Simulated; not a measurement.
**WNH+ (quartet): one geometry, many settings at a displaced geometry (v2)**

Aim: run WNH+ (quartet) at one geometry under a spread of methods and options, and see what each costs and gives.

Method: the settings change from run to run; program: unnamed code, Gaussian basis.

13 further runs of the same task are left out: 6 that didn't finish, 7 set aside as unsound or not needed.

**1. What is computed**

The geometry is a PBE0/def2-TZVP stationary point (not a proven minimum) with its atoms shifted at random (size 0.100 Å). No spin-orbit coupling is included. Elements past krypton take def2 core potentials.

3 atoms, charge 1, spin multiplicity 4.

Atoms are counted from 1 here; the program's logs count them from 0.

Bond lengths: W1–N2 1.678 Å, N2–H3 1.030 Å. Angles: W1–N2–H3 169.9°.

**2. MP2 on UHF/def2-mTZVP**

Input file in.yaml:

```yaml
crystal:
  periodic: [false, false, false]
  atoms:
    - {symbol: W, position_ang: [0.084376, 0.005225, 1.455056]}
    - {symbol: N, position_ang: [-0.080498, 0.013599, -0.214371]}
    - {symbol: H, position_ang: [-0.003878, -0.018825, -1.240685]}
basis:
  gaussian: {orbitals: def2-mTZVP, fitting: {mean_field: def2-universal-jkfit}}
total_charge: 1
magnetization: {spin_polarized: true, initial_magnetization: 3}
correlation: {method: mp2, electrons: outside_noble_gas}
```

Launch:

```bash
> dft run in.yaml --threads 1 --pin off --events-out ev --progress --plain --max-ram 2393MiB
```

The log of the run:

```text
Functional definition: HF
  name "HF"
  cite "Fock, Z. Phys. 61, 126 (1930) doi:10.1007/BF01340294"
  parent pbe
  exchange = exact_x
  correlation = 0
322 factors; integrals over basis functions are off by at most 4.0e-1 eV
mean field evaluation 1: about -3284.6836 eV, gradient 5.2e1 eV
mean field evaluation 2: about -3272.8448 eV, gradient 7.3e1 eV
mean field evaluation 4: about -3295.7054 eV, gradient 2.3e0 eV
mean field evaluation 8: about -3296.3238 eV, gradient 1.7e0 eV
mean field evaluation 16: about -3230.8100 eV, gradient 5.1e2 eV
mean field evaluation 32: about -3240.3158 eV, gradient 5.1e2 eV
mean field evaluation 64: about -3296.3397 eV, gradient 2.0e-1 eV
mean field evaluation 96: about -3296.0138 eV, gradient 2.1e0 eV
mean field evaluation 128: about -3290.9473 eV, gradient 2.3e0 eV
mean field evaluation 160: about -3296.3439 eV, gradient 1.3e-5 eV
mean field -3296.34385086 eV, -121.1384021769 hartree, gradient 2.4e-6 eV, S^2 4.381342; 10 other end points of the search recorded, 0 dependent functions left out
5 core orbitals not correlated: weight in the atoms' cores, before any rotation towards them, 0.979 or more for the frozen orbitals, at most 0.013 for the correlated occupied ones
reference -3296.34385086 eV, -121.1384021769 hartree; 7, 4 occupied and 46, 49 virtual orbitals, 322 factors
second order -6.00850033 eV of doubles, -0.00000000 eV of singles
Total energy: -3302.35235119 eV, -121.3592104914 hartree
```

It took 1.2 s on 1 thread of Intel Xeon 6975P-C, shared host.

From the report: ⟨S²⟩ of the determinant 4.381 (pure quartet: 3.75). The determinant is far from a pure spin state, so its energy mixes those of several spin states (harmless only where they are near-degenerate, as at dissociation).

**3. MP2 on UHF/def2-SVP**

Edit in.yaml of step 2 so:

```diff
@@ -7,5 +7,6 @@
 basis:
-  gaussian: {orbitals: def2-mTZVP, fitting: {mean_field: def2-universal-jkfit}}
+  gaussian: {orbitals: def2-SVP}
 total_charge: 1
 magnetization: {spin_polarized: true, initial_magnetization: 3}
-correlation: {method: mp2, electrons: outside_noble_gas}
+correlation: {method: mp2, electrons: valence}
+output: {forces: true}
```

Launched as before.

The log of the run:

```text
Functional definition: HF
  name "HF"
  cite "Fock, Z. Phys. 61, 126 (1930) doi:10.1007/BF01340294"
  parent pbe
  exchange = exact_x
  correlation = 0
512 factors; integrals over basis functions are off by at most 9.6e-4 eV
mean field evaluation 1: about -3284.3692 eV, gradient 4.9e1 eV
mean field evaluation 2: about -3284.3774 eV, gradient 4.9e1 eV
mean field evaluation 4: about -3294.3348 eV, gradient 5.3e0 eV
mean field evaluation 8: about -3294.8061 eV, gradient 1.4e0 eV
mean field evaluation 16: about -3295.0911 eV, gradient 2.1e-6 eV
mean field evaluation 32: about -3237.8387 eV, gradient 4.7e2 eV
mean field evaluation 64: about -3295.0911 eV, gradient 2.3e-6 eV
mean field evaluation 96: about -3289.4717 eV, gradient 1.0e0 eV
mean field evaluation 128: about -3289.8022 eV, gradient 8.3e-1 eV
mean field evaluation 160: about -3292.3438 eV, gradient 2.8e0 eV
mean field evaluation 192: about -3284.3635 eV, gradient 4.9e1 eV
mean field -3295.09112885 eV, -121.0923654922 hartree, gradient 2.1e-6 eV, S^2 4.325380; 10 other end points of the search recorded, 0 dependent functions left out
1 core orbitals not correlated: weight in the atoms' cores, before any rotation towards them, 1.000 or more for the frozen orbitals, at most 0.000 for the correlated occupied ones
reference -3295.09112885 eV, -121.0923654922 hartree; 11, 8 occupied and 39, 42 virtual orbitals, 512 factors
second order -10.27837520 eV of doubles, -0.00000000 eV of singles
the calculation of the forces begins
Total energy: -3305.36950405 eV, -121.4700888140 hartree
Atom 0 at     0.084376     0.005225     1.455056 Å, force    -0.580994     0.055499    -4.241256 eV/Å
Atom 1 at    -0.080498     0.013599    -0.214371 Å, force     0.859306    -0.117348     4.045737 eV/Å
Atom 2 at    -0.003878    -0.018825    -1.240685 Å, force    -0.278312     0.061848     0.195519 eV/Å
Dipole moment:     0.117877    -0.017954     0.437727 e Å
```

Wall time 1.4 s (1 thread of Intel Xeon 6975P-C, shared host).

From the report: ⟨S²⟩ of the determinant 4.325 (pure quartet: 3.75). The determinant is far from a pure spin state, so its energy mixes those of several spin states (harmless only where they are near-degenerate, as at dissociation).

**4. BCCD(T) on ROHF/def2-SVP**

Edit in.yaml of step 3 so:

```diff
@@ -9,4 +9,4 @@
 total_charge: 1
-magnetization: {spin_polarized: true, initial_magnetization: 3}
-correlation: {method: mp2, electrons: valence}
+magnetization: {spin_polarized: false, initial_magnetization: 3}
+correlation: {method: bccd_t, electrons: outside_noble_gas}
 output: {forces: true}
```

Same command.

The log of the run:

```text
Functional definition: HF
  name "HF"
  cite "Fock, Z. Phys. 61, 126 (1930) doi:10.1007/BF01340294"
  parent pbe
  exchange = exact_x
  correlation = 0
512 factors; integrals over basis functions are off by at most 9.6e-4 eV
mean field evaluation 1: about -3284.0453 eV, gradient 6.9e1 eV
mean field evaluation 2: about -3284.0531 eV, gradient 6.9e1 eV
mean field evaluation 4: about -3294.2542 eV, gradient 6.4e0 eV
mean field evaluation 8: about -3294.4070 eV, gradient 2.2e-1 eV
mean field evaluation 16: about -3284.0397 eV, gradient 6.9e1 eV
mean field evaluation 32: about -3290.6295 eV, gradient 2.5e0 eV
mean field evaluation 64: about -3289.4127 eV, gradient 2.1e0 eV
mean field evaluation 96: about -3289.3412 eV, gradient 2.5e1 eV
mean field evaluation 128: about -3292.1141 eV, gradient 1.9e-2 eV
mean field evaluation 160: about -3292.1619 eV, gradient 5.2e-1 eV
mean field evaluation 192: about -3292.1851 eV, gradient 4.6e-3 eV
mean field evaluation 224: about -3289.7214 eV, gradient 2.3e0 eV
mean field evaluation 256: about -3289.7994 eV, gradient 2.3e0 eV
mean field evaluation 288: about -3291.8260 eV, gradient 1.6e-2 eV
mean field evaluation 320: about -3287.2880 eV, gradient 4.4e0 eV
mean field evaluation 352: about -3289.4073 eV, gradient 3.5e-1 eV
mean field evaluation 384: about -3289.4347 eV, gradient 6.4e-1 eV
mean field evaluation 416: about -3290.6862 eV, gradient 6.6e-1 eV
mean field evaluation 448: about -3290.1747 eV, gradient 3.3e-1 eV
mean field evaluation 480: about -3290.1522 eV, gradient 2.8e-2 eV
mean field evaluation 512: about -3286.1241 eV, gradient 3.3e1 eV
mean field evaluation 544: about -3289.4064 eV, gradient 4.2e-2 eV
mean field evaluation 576: about -3289.9068 eV, gradient 3.3e-2 eV
mean field evaluation 608: about -3289.8043 eV, gradient 7.1e-4 eV
mean field -3294.40737102 eV, -121.0672378554 hartree, gradient 3.9e-6 eV, S^2 3.750000; 9 other end points of the search recorded, 0 dependent functions left out
mean field evaluation 640: about -3294.5371 eV, gradient 2.1e0 eV
mean field evaluation 672: about -3285.7877 eV, gradient 4.5e1 eV
mean field evaluation 704: about -3294.2472 eV, gradient 9.8e0 eV
mean field evaluation 736: about -3289.6997 eV, gradient 1.7e-1 eV
mean field evaluation 768: about -3295.0595 eV, gradient 1.0e0 eV
mean field evaluation 800: about -3293.5113 eV, gradient 7.1e0 eV
mean field evaluation 832: about -3289.6003 eV, gradient 2.1e0 eV
determinant -3294.40737102 eV, -121.0672378554 hartree, with singles and doubles -3302.45023300 eV, -121.3628075815 hartree
determinant -3292.18512153 eV, -120.9855716928 hartree, with singles and doubles -3299.85852944 eV, -121.2675642324 hartree
determinant -3292.17271868 eV, -120.9851158965 hartree, with singles and doubles -3299.83509862 eV, -121.2667031656 hartree
determinant -3292.13043833 eV, -120.9835621225 hartree, with singles and doubles -3299.79580160 eV, -121.2652590269 hartree
determinant -3292.11414966 eV, -120.9829635250 hartree, with singles and doubles -3299.76853852 eV, -121.2642571271 hartree
determinant -3291.82597016 eV, -120.9723731237 hartree, with singles and doubles -3299.42091275 eV, -121.2514821157 hartree
determinant -3290.70250987 eV, -120.9310867193 hartree, with singles and doubles -3297.71592297 eV, -121.1888248971 hartree
unrestricted determinant -3295.09112885 eV, -121.0923654922 hartree, S^2 4.3254
5 core orbitals not correlated: weight in the atoms' cores, before any rotation towards them, 0.986 or more for the frozen orbitals, at most 0.007 for the correlated occupied ones
reference -3294.40737102 eV, -121.0672378554 hartree; 7, 4 occupied and 39, 42 virtual orbitals, 512 factors
second order -8.18243084 eV of doubles, -0.03890083 eV of singles
cycle   1  -7.93605203 eV  change    1.1e-1 eV  update   4.4e-2
cycle   2  -7.97911835 eV  change   -4.3e-2 eV  update   2.5e-2
cycle   3  -8.00302857 eV  change   -2.4e-2 eV  update   8.6e-3
cycle   4  -7.98718576 eV  change    1.6e-2 eV  update   5.3e-3
cycle   5  -7.99145033 eV  change   -4.3e-3 eV  update   3.1e-3
cycle   6  -7.98969021 eV  change    1.8e-3 eV  update   1.1e-3
cycle   7  -7.98930708 eV  change    3.8e-4 eV  update   4.5e-4
cycle   8  -7.98941276 eV  change   -1.1e-4 eV  update   2.3e-4
cycle   9  -7.98920671 eV  change    2.1e-4 eV  update   1.2e-4
cycle  10  -7.98913336 eV  change    7.3e-5 eV  update   5.4e-5
cycle  11  -7.98912754 eV  change    5.8e-6 eV  update   2.1e-5
cycle  12  -7.98911701 eV  change    1.1e-5 eV  update   9.6e-6
cycle  13  -7.98911476 eV  change    2.2e-6 eV  update   3.3e-6
cycle  14  -7.98911505 eV  change   -2.8e-7 eV  update   1.8e-6
cycle  15  -7.98911510 eV  change   -5.3e-8 eV  update   6.9e-7
perturbative correction -0.51493548 eV, -0.0189235298 hartree
the calculation of the forces begins
Total energy: -3302.91142160 eV, -121.3797559500 hartree
Atom 0 at     0.084376     0.005225     1.455056 Å, force     0.063403     0.023257     2.314326 eV/Å
Atom 1 at    -0.080498     0.013599    -0.214371 Å, force     0.210483    -0.082185    -2.384373 eV/Å
Atom 2 at    -0.003878    -0.018825    -1.240685 Å, force    -0.273887     0.058927     0.070047 eV/Å
Dipole moment:     0.082213    -0.015037     0.146421 e Å
```

Run time: 8.5 s. Hardware: 1 thread of Intel Xeon 6975P-C, shared host; peak memory 0.27 GiB.

From the report: correlation -8.5041 eV; largest double amplitude 0.07.

**5. CCSD(T)/def2-SVPD**

Edit in.yaml of step 4 so:

```diff
@@ -7,6 +7,7 @@
 basis:
-  gaussian: {orbitals: def2-SVP}
+  gaussian: {orbitals: def2-SVPD}
 total_charge: 1
 magnetization: {spin_polarized: false, initial_magnetization: 3}
-correlation: {method: bccd_t, electrons: outside_noble_gas}
+hamiltonian: {xc: {name: PBE}}
+correlation: {method: ccsd_t, electrons: outside_noble_gas}
 output: {forces: true}
```

Launched as before.

The log of the run:

```text
Functional definition: PBE
  name "PBE"
  cite "Perdew, Burke & Ernzerhof, Phys. Rev. Lett. 77, 3865 (1996) doi:10.1103/PhysRevLett.77.3865"
  parent pbe
  parameter kappa = 0.804
  parameter beta = 0.06672455060314922
  exchange = pbe_x(kappa = kappa, mu = beta*pi^2/3)
  correlation = pbe_c(beta = beta)
593 factors; integrals over basis functions are off by at most 1.1e-3 eV
mean field evaluation 1: about -3291.6965 eV, gradient 1.1e2 eV
mean field evaluation 2: about -3291.6926 eV, gradient 1.1e2 eV
mean field evaluation 4: about -3282.7273 eV, gradient 9.1e1 eV
mean field evaluation 8: about -3319.7979 eV, gradient 1.6e1 eV
mean field evaluation 16: about -3320.3383 eV, gradient 3.2e-3 eV
mean field evaluation 32: about -3269.5057 eV, gradient 5.5e1 eV
mean field evaluation 64: about -3320.3344 eV, gradient 3.1e-1 eV
mean field -3320.33827783 eV, -122.0201811041 hartree, gradient 2.0e-6 eV, S^2 3.750000; 2 other end points of the search recorded, 0 dependent functions left out
unrestricted determinant -3295.15754551 eV, -121.0948062596 hartree, S^2 4.3146
5 core orbitals not correlated: weight in the atoms' cores, before any rotation towards them, 0.984 or more for the frozen orbitals, at most 0.009 for the correlated occupied ones
reference -3293.79862700 eV, -121.0448669254 hartree; 7, 4 occupied and 51, 54 virtual orbitals, 593 factors
second order -9.40796904 eV of doubles, -0.59556809 eV of singles
cycle   1  -7.73665696 eV  change     2.2e0 eV  update   2.3e-1
cycle   2  -8.62580685 eV  change   -8.9e-1 eV  update   1.5e-1
cycle   3  -8.74430902 eV  change   -1.2e-1 eV  update   2.6e-2
cycle   4  -8.77597198 eV  change   -3.2e-2 eV  update   1.5e-2
cycle   5  -8.79472020 eV  change   -1.9e-2 eV  update   6.0e-3
cycle   6  -8.79065081 eV  change    4.1e-3 eV  update   2.3e-3
cycle   7  -8.78859158 eV  change    2.1e-3 eV  update   9.3e-4
cycle   8  -8.79026224 eV  change   -1.7e-3 eV  update   4.1e-4
cycle   9  -8.79040096 eV  change   -1.4e-4 eV  update   1.3e-4
cycle  10  -8.79023385 eV  change    1.7e-4 eV  update   6.4e-5
cycle  11  -8.79025519 eV  change   -2.1e-5 eV  update   3.0e-5
cycle  12  -8.79027207 eV  change   -1.7e-5 eV  update   1.6e-5
cycle  13  -8.79026023 eV  change    1.2e-5 eV  update   7.7e-6
cycle  14  -8.79026406 eV  change   -3.8e-6 eV  update   4.0e-6
cycle  15  -8.79026574 eV  change   -1.7e-6 eV  update   1.7e-6
cycle  16  -8.79026552 eV  change    2.2e-7 eV  update   6.1e-7
perturbative correction -0.60956568 eV, -0.0224011257 hartree
the calculation of the forces begins
Total energy: -3303.19845821 eV, -121.3903043508 hartree
Atom 0 at     0.084376     0.005225     1.455056 Å, force     0.111254     0.019850     2.737131 eV/Å
Atom 1 at    -0.080498     0.013599    -0.214371 Å, force     0.157663    -0.078777    -2.873430 eV/Å
Atom 2 at    -0.003878    -0.018825    -1.240685 Å, force    -0.268917     0.058927     0.136299 eV/Å
Dipole moment:     0.078585    -0.013946     0.166935 e Å
```

It took 9.5 s on 1 thread of Intel Xeon 6975P-C, shared host; peak memory 0.33 GiB.

From the report: correlation -9.3998 eV; T1 0.032; largest double amplitude 0.06. The orbitals are Kohn-Sham ones, so correlation energy and T1 don't compare with those on Hartree-Fock orbitals.

[end of part 1 of 2]
